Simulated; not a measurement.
# HgPd: relaxation and properties, part 2 of 3

This session takes HgPd and sets out to relax cell and atoms, see whether it has a gap, which orbitals make up the states near it and how charge is shared and compare with the cell as listed.

DFT PBE, scalar-relativistic, plane waves, PAW. Earlier steps stand in the parts before.

### 4 Full relaxation

input.yaml reads:

```yaml
crystal:
  lattice:
    - [3.0878510049, 0.0, 0.0]
    - [0.0, 3.0878510049, 0.0]
    - [0.0, 0.0, 3.7913170781]
  atoms:
    - { symbol: Hg, position: [0.0, 0.0, 0.0] }
    - { symbol: Pd, position: [0.5, 0.5, 0.5] }
basis:
  ecutwfc: 420
kpoints:
  mp_grid: { grid: [14, 14, 12] }
hamiltonian:
  xc: pbe
scf:
  occupations: { method: gaussian, width: 0.1 }
output:
  forces: true
  stress: true
  eigenvalues: true
  write_density: true
  write_potential: true
  elf: true
  volumetric_format: npy
relax:
  adjacent_minimum: "off"
  f_tol: 0.005
  max_steps: 80
  cell: { stress_tol: 0.05 }
```

Launch:

```bash
$ dft run input.yaml --threads 1 --pin off --max-ram 2560MiB --backend cpu --events-out ev --progress --plain --runs-dir out
```

Output:

```text
Warning: RAYON_NUM_THREADS=1 ignored (pool sized by the plan → 1); use --threads N
Engine: dft, aarch64-unknown-linux-gnu
Pseudopotentials: kind: paw
Pseudopotential: Hg, paw, valence charge 20, recommended cutoff 420 eV (normal), Hg.paw
Pseudopotential: Pd, paw, valence charge 18, recommended cutoff 420 eV (normal), Pd.paw
Functional definition: PBE
  parameter kappa = 0.804
  parameter beta = 0.06672455060314922
  exchange = pbe_x(kappa = kappa, mu = beta*pi^2/3)
  correlation = pbe_c(beta = beta)
Crystal: 2 atoms, lattice volume = 36.150 Å³
Basis set: ecut = 420 eV, 717 PW (Γ), exchange–correlation on 48×48×54 points (8 copies of the dense FFT grid, shifted against one another)
Bands: 23, of which v1, the nominal top of the filled ones, is band 19 counted from 1 (18 counted from 0)
Symmetry: 16 space group operations
Space group: P4/mmm (ITA 123), of the structure as read, at distance tolerance 3.3e-5 Å
k-points: 252 of 2352
Non-local potential: Hg, projectors of the file, l = 0: 3, l = 1: 2, l = 2: 2, l = 3: 1
Non-local potential: Pd, projectors of the file, l = 0: 2, l = 1: 2, l = 2: 2, l = 3: 1
PAW form: soft (Blöchl's): semilocal exchange-correlation on the pseudo side does not see the compensation charge
PAW one-centre angular grid: Hg, 590 points (default); XC on 64 Gauss nodes
PAW one-centre angular grid: Pd, 590 points (default); XC on 64 Gauss nodes
Initial density: superposition of atomic densities (neutral atoms: chi_scale 0, normalization atom), corrected by the library's trained network
Initial wavefunctions: pseudopotential atomic-orbital guess
Functional: x = pbe(κ = 0.804, μ = 0.2195149727645171), c = pbe(β = 0.06672455060314922)
SCF iter   1: F=—  HF=-20786.656704 eV  |F-HF|=—  |Δ(HF+E_count)|=         —  Δρ=3.73e-3  dr2=3.40e-3  ethr=1.77e-3  ⟨swp⟩=5.0  Hψ=22757  notcnv=0
preconditioner: auto → Kerker (q_TF=auto, 2.751 Å⁻¹)  [metal: Δε(μ)=0.027 eV  Ē_g=10.860 eV  σ=0.100 eV  W_gap=0.15  n_scr=14 (ndim 8)  ℏωp=29.0 eV  f_vac=0.000  D(μ)=0.60/eV (n_scr^D=2)]
SCF iter   2: F=—  HF=-20786.657519 eV  |F-HF|=—  |Δ(HF+E_count)|=   8.15e-4  Δρ=1.70e-3  dr2=4.44e-4  ethr=8.94e-6  ⟨swp⟩=2.1  Hψ=10234  notcnv=0
SCF iter   3: F=—  HF=-20786.657489 eV  |F-HF|=—  |Δ(HF+E_count)|=   2.94e-5  Δρ=5.76e-4  dr2=9.05e-5  ethr=1.17e-6  ⟨swp⟩=2.1  Hψ=9023  notcnv=0
SCF iter   4: F=—  HF=-20786.657473 eV  |F-HF|=—  |Δ(HF+E_count)|=   1.67e-5  Δρ=1.33e-4  dr2=8.21e-6  ethr=2.38e-7  ⟨swp⟩=2.3  Hψ=8302  notcnv=0
SCF iter   5: F=—  HF=-20786.657471 eV  |F-HF|=—  |Δ(HF+E_count)|=   2.07e-6  Δρ=4.01e-5  dr2=1.15e-6  ethr=2.16e-8  ⟨swp⟩=2.4  Hψ=7828  notcnv=0
SCF iter   6: F=-20786.657470 eV  HF=-20786.657470 eV  |F-HF|=5.53e-9  |Δ(HF+E_count)|=   2.67e-7  Δρ=1.14e-5  dr2=4.48e-8  ethr=2.63e-10  ⟨swp⟩=6.3  Hψ=34910  notcnv=0
SCF 1 converged in 6 iterations: F = -20786.657470 eV  dr2 = 4.48e-8
relax step   1: F+E_penalty+E_count = -20786.65747026 eV  Δ(F+E_penalty+E_count) = +0.000e0 eV  max|allowed force component| = 9.466e-30 eV/Å  Δτ_max = 0.0000 Å  P = -0.512 GPa  Ω = 36.150 Å³  (6 SCF iters, dr2 threshold 1.00e-7 eV, accepted)
Crystal: 2 atoms, lattice volume = 35.744 Å³
Basis set: ecut = 420 eV, 693 PW (Γ), exchange–correlation on 48×48×54 points (8 copies of the dense FFT grid, shifted against one another)
Initial density: handed on by an earlier stage of this run
Initial wavefunctions: those handed on with the density
iter 1 solved again at ethr=2.07e-6 eV; its pass at ethr=3.10e-3 eV (dr2=7.87e-4 eV) is discarded
SCF iter   1: F=—  HF=-20786.657795 eV  |F-HF|=—  |Δ(HF+E_count)|=         —  Δρ=1.20e-3  dr2=6.66e-4  ethr=2.07e-6  ⟨swp⟩=2.0  Hψ=28634  notcnv=0
preconditioner: auto → Kerker (q_TF=auto, 2.756 Å⁻¹)  [metal: Δε(μ)=0.021 eV  Ē_g=10.948 eV  σ=0.100 eV  W_gap=0.12  n_scr=14 (ndim 8)  ℏωp=29.1 eV  f_vac=0.000  D(μ)=0.56/eV (n_scr^D=2)]
SCF iter   2: F=—  HF=-20786.657680 eV  |F-HF|=—  |Δ(HF+E_count)|=   1.15e-4  Δρ=5.04e-4  dr2=5.42e-5  ethr=1.75e-6  ⟨swp⟩=2.0  Hψ=6938  notcnv=0
SCF iter   3: F=—  HF=-20786.657665 eV  |F-HF|=—  |Δ(HF+E_count)|=   1.52e-5  Δρ=2.54e-4  dr2=1.78e-5  ethr=1.43e-7  ⟨swp⟩=1.0  Hψ=5796  notcnv=0
SCF iter   4: F=—  HF=-20786.657664 eV  |F-HF|=—  |Δ(HF+E_count)|=   1.07e-6  Δρ=4.47e-5  dr2=1.01e-6  ethr=4.69e-8  ⟨swp⟩=2.4  Hψ=8990  notcnv=0
SCF iter   5: F=-20786.657664 eV  HF=-20786.657664 eV  |F-HF|=6.20e-8  |Δ(HF+E_count)|=   8.62e-8  Δρ=1.49e-5  dr2=1.18e-7  ethr=5.26e-10  ⟨swp⟩=8.3  Hψ=35991  notcnv=0
SCF 2 converged in 5 iterations: F = -20786.657664 eV  dr2 = 1.18e-7
relax step   2: F+E_penalty+E_count = -20786.65766384 eV  Δ(F+E_penalty+E_count) = -1.936e-4 eV  max|allowed force component| = 1.144e-29 eV/Å  Δτ_max = 0.0000 Å  P = +0.793 GPa  Ω = 35.744 Å³  energy of the carried Pulay correction = +1.462e-4 eV  (5 SCF iters, dr2 threshold 2.00e-7 eV, accepted)
Crystal: 2 atoms, lattice volume = 35.959 Å³
Basis set: ecut = 420 eV, 709 PW (Γ), exchange–correlation on 48×48×54 points (8 copies of the dense FFT grid, shifted against one another)
iter 1 solved again at ethr=4.05e-7 eV; its pass at ethr=3.10e-3 eV (dr2=1.54e-4 eV) is discarded
SCF iter   1: F=—  HF=-20786.658214 eV  |F-HF|=—  |Δ(HF+E_count)|=         —  Δρ=6.12e-4  dr2=1.99e-4  ethr=4.05e-7  ⟨swp⟩=2.2  Hψ=27050  notcnv=0
preconditioner: auto → Kerker (q_TF=auto, 2.754 Å⁻¹)  [metal: Δε(μ)=0.031 eV  Ē_g=10.905 eV  σ=0.100 eV  W_gap=0.18  n_scr=14 (ndim 8)  ℏωp=29.0 eV  f_vac=0.000  D(μ)=0.57/eV (n_scr^D=2)]
SCF iter   2: F=—  HF=-20786.658171 eV  |F-HF|=—  |Δ(HF+E_count)|=   4.40e-5  Δρ=2.48e-4  dr2=1.34e-5  ethr=4.05e-7  ⟨swp⟩=2.0  Hψ=7027  notcnv=0
SCF iter   3: F=—  HF=-20786.658169 eV  |F-HF|=—  |Δ(HF+E_count)|=   1.68e-6  Δρ=1.23e-4  dr2=4.20e-6  ethr=3.53e-8  ⟨swp⟩=1.0  Hψ=5811  notcnv=0
SCF iter   4: F=-20786.658169 eV  HF=-20786.658168 eV  |F-HF|=1.91e-8  |Δ(HF+E_count)|=   3.60e-7  Δρ=1.98e-5  dr2=7.81e-8  ethr=5.26e-10  ⟨swp⟩=5.5  Hψ=36355  notcnv=0
SCF 3 converged in 4 iterations: F = -20786.658169 eV  dr2 = 7.81e-8
relax step   3: F+E_penalty+E_count = -20786.65816851 eV  Δ(F+E_penalty+E_count) = -5.047e-4 eV  max|allowed force component| = 1.499e-29 eV/Å  Δτ_max = 0.0000 Å  P = +0.086 GPa  Ω = 35.959 Å³  energy of the carried Pulay correction = +6.785e-5 eV  (4 SCF iters, dr2 threshold 2.00e-7 eV, accepted)
Crystal: 2 atoms, lattice volume = 35.977 Å³
iter 1 solved again at ethr=1.29e-7 eV; its pass at ethr=3.10e-3 eV (dr2=4.89e-5 eV) is discarded
SCF iter   1: F=—  HF=-20786.658256 eV  |F-HF|=—  |Δ(HF+E_count)|=         —  Δρ=1.80e-4  dr2=1.04e-5  ethr=1.29e-7  ⟨swp⟩=2.0  Hψ=26880  notcnv=0
preconditioner: auto → Kerker (q_TF=auto, 2.753 Å⁻¹)  [metal: Δε(μ)=0.016 eV  Ē_g=10.898 eV  σ=0.100 eV  W_gap=0.09  n_scr=14 (ndim 8)  ℏωp=29.0 eV  f_vac=0.000  D(μ)=0.56/eV (n_scr^D=2)]
SCF iter   2: F=—  HF=-20786.658247 eV  |F-HF|=—  |Δ(HF+E_count)|=   8.50e-6  Δρ=1.13e-4  dr2=3.84e-6  ethr=2.73e-8  ⟨swp⟩=1.0  Hψ=5804  notcnv=0
SCF iter   3: F=—  HF=-20786.658247 eV  |F-HF|=—  |Δ(HF+E_count)|=   3.34e-7  Δρ=5.20e-5  dr2=1.46e-6  ethr=1.01e-8  ⟨swp⟩=2.2  Hψ=7603  notcnv=0
SCF iter   4: F=-20786.658246 eV  HF=-20786.658247 eV  |F-HF|=4.68e-8  |Δ(HF+E_count)|=   2.73e-7  Δρ=1.44e-5  dr2=9.34e-8  ethr=3.55e-10  ⟨swp⟩=6.3  Hψ=35782  notcnv=0
SCF 4 converged in 4 iterations: F = -20786.658246 eV  dr2 = 9.34e-8
relax step   4: F+E_penalty+E_count = -20786.65824648 eV  Δ(F+E_penalty+E_count) = -7.798e-5 eV  max|allowed force component| = 1.104e-29 eV/Å  Δτ_max = 0.0000 Å  P = +0.026 GPa  Ω = 35.977 Å³  energy of the carried Pulay correction = +6.078e-5 eV  (4 SCF iters, dr2 threshold 1.35e-7 eV, accepted)
Crystal: 2 atoms, lattice volume = 35.984 Å³
iter 1 solved again at ethr=4.83e-8 eV; its pass at ethr=3.10e-3 eV (dr2=1.84e-5 eV) is discarded
SCF iter   1: F=—  HF=-20786.658268 eV  |F-HF|=—  |Δ(HF+E_count)|=         —  Δρ=1.02e-4  dr2=3.84e-6  ethr=4.83e-8  ⟨swp⟩=2.0  Hψ=26897  notcnv=0
preconditioner: auto → Kerker (q_TF=auto, 2.753 Å⁻¹)  [metal: Δε(μ)=0.021 eV  Ē_g=10.900 eV  σ=0.100 eV  W_gap=0.12  n_scr=14 (ndim 8)  ℏωp=29.0 eV  f_vac=0.000  D(μ)=0.55/eV (n_scr^D=2)]
SCF iter   2: F=—  HF=-20786.658260 eV  |F-HF|=—  |Δ(HF+E_count)|=   7.91e-6  Δρ=6.52e-5  dr2=1.64e-6  ethr=1.01e-8  ⟨swp⟩=1.0  Hψ=5798  notcnv=0
SCF iter   3: F=—  HF=-20786.658260 eV  |F-HF|=—  |Δ(HF+E_count)|=   2.01e-7  Δρ=3.27e-5  dr2=5.89e-7  ethr=4.30e-9  ⟨swp⟩=2.2  Hψ=7480  notcnv=0
SCF iter   4: F=—  HF=-20786.658260 eV  |F-HF|=—  |Δ(HF+E_count)|=   1.21e-7  Δρ=9.36e-6  dr2=3.57e-8  ethr=1.55e-9  ⟨swp⟩=2.0  Hψ=7043  notcnv=0
SCF iter   5: F=-20786.658260 eV  HF=-20786.658260 eV  |F-HF|=4.77e-10  |Δ(HF+E_count)|=   1.09e-8  Δρ=2.22e-6  dr2=1.33e-9  ethr=5.03e-11  ⟨swp⟩=6.7  Hψ=29691  notcnv=0
SCF 5 converged in 5 iterations: F = -20786.658260 eV  dr2 = 1.33e-9
relax step   5: F+E_penalty+E_count = -20786.65826003 eV  Δ(F+E_penalty+E_count) = -1.355e-5 eV  max|allowed force component| = 6.548e-29 eV/Å  Δτ_max = 0.0000 Å  P = +0.001 GPa  Ω = 35.984 Å³  energy of the carried Pulay correction = +5.778e-5 eV  (5 SCF iters, dr2 threshold 1.91e-8 eV, accepted)
Initial wavefunctions: pseudopotential atomic-orbital guess (no wavefunctions were taken with the density)
iter 1 solved again at ethr=9.61e-9 eV; its pass at ethr=3.10e-3 eV (dr2=3.65e-6 eV) is discarded
SCF iter   1: F=—  HF=-20786.658201 eV  |F-HF|=—  |Δ(HF+E_count)|=         —  Δρ=2.72e-5  dr2=4.60e-8  ethr=9.61e-9  ⟨swp⟩=3.2  Hψ=37979  notcnv=0
SCF iter   2: F=—  HF=-20786.658193 eV  |F-HF|=—  |Δ(HF+E_count)|=   7.50e-6  Δρ=1.40e-5  dr2=1.25e-8  ethr=1.21e-10  ⟨swp⟩=2.5  Hψ=9811  notcnv=0
SCF iter   3: F=—  HF=-20786.658193 eV  |F-HF|=—  |Δ(HF+E_count)|=   1.49e-8  Δρ=3.15e-6  dr2=2.13e-9  ethr=3.29e-11  ⟨swp⟩=2.1  Hψ=8569  notcnv=0
SCF iter   4: F=—  HF=-20786.658193 eV  |F-HF|=—  |Δ(HF+E_count)|=  1.96e-10  Δρ=7.20e-7  dr2=8.62e-11  ethr=5.61e-12  ⟨swp⟩=2.0  Hψ=7209  notcnv=0
SCF iter   5: F=-20786.658193 eV  HF=-20786.658193 eV  |F-HF|=1.09e-11  |Δ(HF+E_count)|=  4.00e-11  Δρ=1.29e-7  dr2=7.62e-12  ethr=1.00e-12  ⟨swp⟩=5.0  Hψ=23882  notcnv=0
SCF 6 converged in 5 iterations: F = -20786.658193 eV  dr2 = 7.62e-12
relax step   6: F+E_penalty+E_count = -20786.65819322 eV  Δ(F+E_penalty+E_count) = +6.681e-5 eV  max|allowed force component| = 5.364e-29 eV/Å  Δτ_max = 0.0000 Å  P = +0.003 GPa  Ω = 35.984 Å³  stress off target by 6.53e-3 GPa  SCF on the basis re-selected at this cell (its energy is not comparable with the rows above)  (5 SCF iters)
basis re-selected at this cell: Δ(F+E_penalty+E_count) = +6.681e-5 eV, ΔP = +0.002 GPa vs the last step (what re-selecting the basis moved, of the pressure what is left beyond the Pulay correction that the steps carried, after the strain that the cell walked since its last selection, with what the two solves' SCF thresholds leave and, on support functions, any second-order correction that the steps lacked; it is no measure of the basis error at this ecutwfc). This SCF's stress stands 6.53e-3 GPa from its target on what of the cell is left free (relax.cell.stress_tol is 5.00e-2 GPa) and its largest allowed force component is 5.36e-29 eV/Å (relax.f_tol is 5.00e-3 eV/Å): within both
SCF converged after 5 iterations
Free energy (F): -20786.658193 eV
Harris-Foulkes:  -20786.658193 eV  (|F-HF|=1.09e-11)
Internal energy: -20786.655424 eV  (E = F + TS)
E sigma→0 (E₀):  -20786.656809 eV
Entropy (-TS):   -0.002769 eV (-1.385 meV/atom)
Fermi energy:    18.297883 eV
--- Per-component energies (eV) ---
  E_band       = -489.003984
  E_kinetic    = 1117.904843
  E_local      = -4093.536317  (includes V_loc(G=0)·N_el)
  E_nonlocal   = 290.267208
  E_hartree    = 1720.524603
  E_xc         = -389.287198
  E_vxc        = -474.248453  (∫ρ·V_xc dr)
  E_paw        = -13694.787700  (= ΣΔE_a)
  E_vpaw       = -770.441688  (= ΣTr[D̂ρ^β])
  E_aug_tail   = 0.001173  (compensation charges beyond the density's cutoff)
  E_ewald      = -5737.742035
  E_smearing   = -0.002769  (= −TS)
  E_closure    = 0.000000  (closes the sum)
  Σ components = -20786.658193   (vs F -20786.658193, Δ=0.00e0)
--- Forces (eV/Å), atoms counted from 1 ---
  atom   1  Hg     0.00000000    -0.00000000     0.00000000
  atom   2  Pd     0.00000000     0.00000000     0.00000000
  max |Σ_I F_I| component: 1.01e-28 eV/Å
--- Stress (GPa, compression-positive) ---
        0.000594       0.000000       0.000000
        0.000000       0.000594       0.000000
        0.000000       0.000000       0.006527
  P = ⅓ Tr σ = 0.0026 GPa (0.026 kbar)
--- Band table (eV; the first three rows and the last of 252) ---
  k-point 0: bands = ["-96.7820", "-65.7646", "-45.2220", "-45.2220", "-45.2089", "-31.5459", "-31.4753", "-31.4753", "9.0612", "10.0195", "10.3528", "11.4707", "11.4707", "11.9044", "15.1258", "15.6675", "16.8324", "16.8324", "16.9971", "20.7394", "25.8949", "26.3894", "26.3894"]
  k-point 1: bands = ["-96.7820", "-65.7646", "-45.2219", "-45.2219", "-45.2089", "-31.5462", "-31.4754", "-31.4754", "9.1293", "10.0304", "10.3991", "11.4768", "11.4768", "11.9087", "15.1029", "15.6353", "16.7790", "16.7790", "16.9882", "20.1608", "26.5629", "26.5629", "26.6193"]
  k-point 2: bands = ["-96.7820", "-65.7645", "-45.2219", "-45.2219", "-45.2091", "-31.5472", "-31.4754", "-31.4754", "9.3179", "10.0604", "10.5468", "11.4936", "11.4936", "11.9206", "15.0401", "15.5223", "16.6373", "16.6373", "16.9640", "18.9788", "27.0633", "27.0633", "28.2551"]
  k-point 251: bands = ["-96.7802", "-65.7567", "-45.2547", "-45.2547", "-45.2046", "-31.5392", "-31.5346", "-31.5346", "10.2953", "10.7339", "10.7339", "11.9579", "12.5660", "14.2899", "14.5603", "14.5603", "16.6825", "17.5239", "19.7063", "23.4612", "23.4612", "24.5003", "24.5003"]
--- Relaxed structure (5 steps of the walk, 5 accepted, 1 SCFs on fresh bases) ---
  F+E_penalty+E_count = -20786.65819322 eV   max|allowed force component| = 5.364e-29 eV/Å   (the final SCF, on the basis selected at the relaxed cell)
  cell:  # Å, volume = 35.9838 Å³
    - [3.0700519343584554, -1.7985778008027344e-34, 0.0]
    - [-1.7985778008027344e-34, 3.0700519343584554, 0.0]
    - [0.0, 0.0, 3.8178252632685044]
  atoms:
    - { symbol: Hg, position: [-3.89820044209356e-36, 4.87275055261695e-37, 0.0] }
    - { symbol: Pd, position: [0.49999999999999994, 0.49999999999999994, 0.49999999999999994] }
```

Run time: 55 s. Hardware: 1 thread of Arm Neoverse V2, shared host; peak memory 0.45 GiB.

Step by step:

| step | energy from step 1 (eV/cell) | largest force component (eV/Å) | pressure (GPa) | volume (Å³) |
| --- | --- | --- | --- | --- |
| 1 | 0.0000 | 0.0000 | -0.51 | 36.15 |
| 2 | -0.0002 | 0.0000 | 0.79 | 35.74 |
| 3 | -0.0007 | 0.0000 | 0.09 | 35.96 |
| 4 | -0.0008 | 0.0000 | 0.03 | 35.98 |
| 5 | -0.0008 | 0.0000 | 0.00 | 35.98 |
| 6 | -0.0007 | 0.0000 | 0.00 | 35.98 |

Step 1 is the start. Step 6 repeats the geometry before it on a plane-wave basis chosen anew for that cell, so its energy need not be comparable with the rows above.

|  | before | after | change |
| --- | --- | --- | --- |
| a (Å) | 3.088 | 3.070 | -0.6 % |
| b (Å) | 3.088 | 3.070 | -0.6 % |
| c (Å) | 3.791 | 3.818 | +0.7 % |
| volume (Å³/atom) | 18.07 | 17.99 | -0.5 % |
| shortest distance (Å) | 2.892 | 2.891 | 0.0 % |
| space group (0.01 Å) | P4/mmm | P4/mmm | same |

Forces and stress were held to the start's 16 operations: a distortion of lower symmetry was not tested.

Density in a lattice plane of the grid's cell (edges 3.07 and 3.82 Å, at 0.000 of the third edge), which holds Hg.

Ten even steps from '0' (0.10 e/Å³) to '9' (17.38 e/Å³):
```
88642100000000012468
65432000000000002345
33211000000000001123
11100000000000000011
00000000000000000000
00000000000000000000
00000000000000000000
00000000000000000000
00000000000000000000
00000000000000000000
00000000000000000000
00000000000000000000
00000000000000000000
00000000000000000000
00000000000000000000
11100000000000000011
33211000000000001123
65432000000000002345
88642100000000012468
99753100000000013579
```
Columns run along the first of these edges and rows up along the second, over one cell in 20 and 20 even steps from the bottom left corner. Atoms in the plane (fractional): Hg at (1.00, 0.00).

ELF in the same plane.

Values, 12 rows by 10 columns:
```
0.63 0.56 0.48 0.35 0.22 0.17 0.22 0.35 0.48 0.56
0.50 0.47 0.39 0.28 0.21 0.18 0.21 0.28 0.39 0.47
0.36 0.33 0.27 0.23 0.21 0.20 0.21 0.23 0.27 0.33
0.23 0.23 0.21 0.20 0.19 0.19 0.19 0.20 0.21 0.23
0.17 0.17 0.18 0.18 0.18 0.18 0.18 0.18 0.18 0.17
0.14 0.15 0.16 0.17 0.18 0.18 0.18 0.17 0.16 0.15
0.17 0.17 0.18 0.18 0.18 0.18 0.18 0.18 0.18 0.17
0.23 0.23 0.21 0.20 0.19 0.19 0.19 0.20 0.21 0.23
0.36 0.33 0.27 0.23 0.21 0.20 0.21 0.23 0.27 0.33
0.50 0.47 0.39 0.28 0.21 0.18 0.21 0.28 0.39 0.47
0.63 0.56 0.48 0.35 0.22 0.17 0.22 0.35 0.48 0.56
0.78 0.63 0.51 0.38 0.23 0.16 0.23 0.38 0.51 0.63
```
Columns run along the first of these edges and rows up along the second, over one cell in 10 and 12 even steps from the bottom left corner. Atoms in the plane (fractional): Hg at (1.00, 0.00).

Both are smooth fields of the valence electrons: close to the nuclei they are not physical.

(Continued in part 3 of 3.)
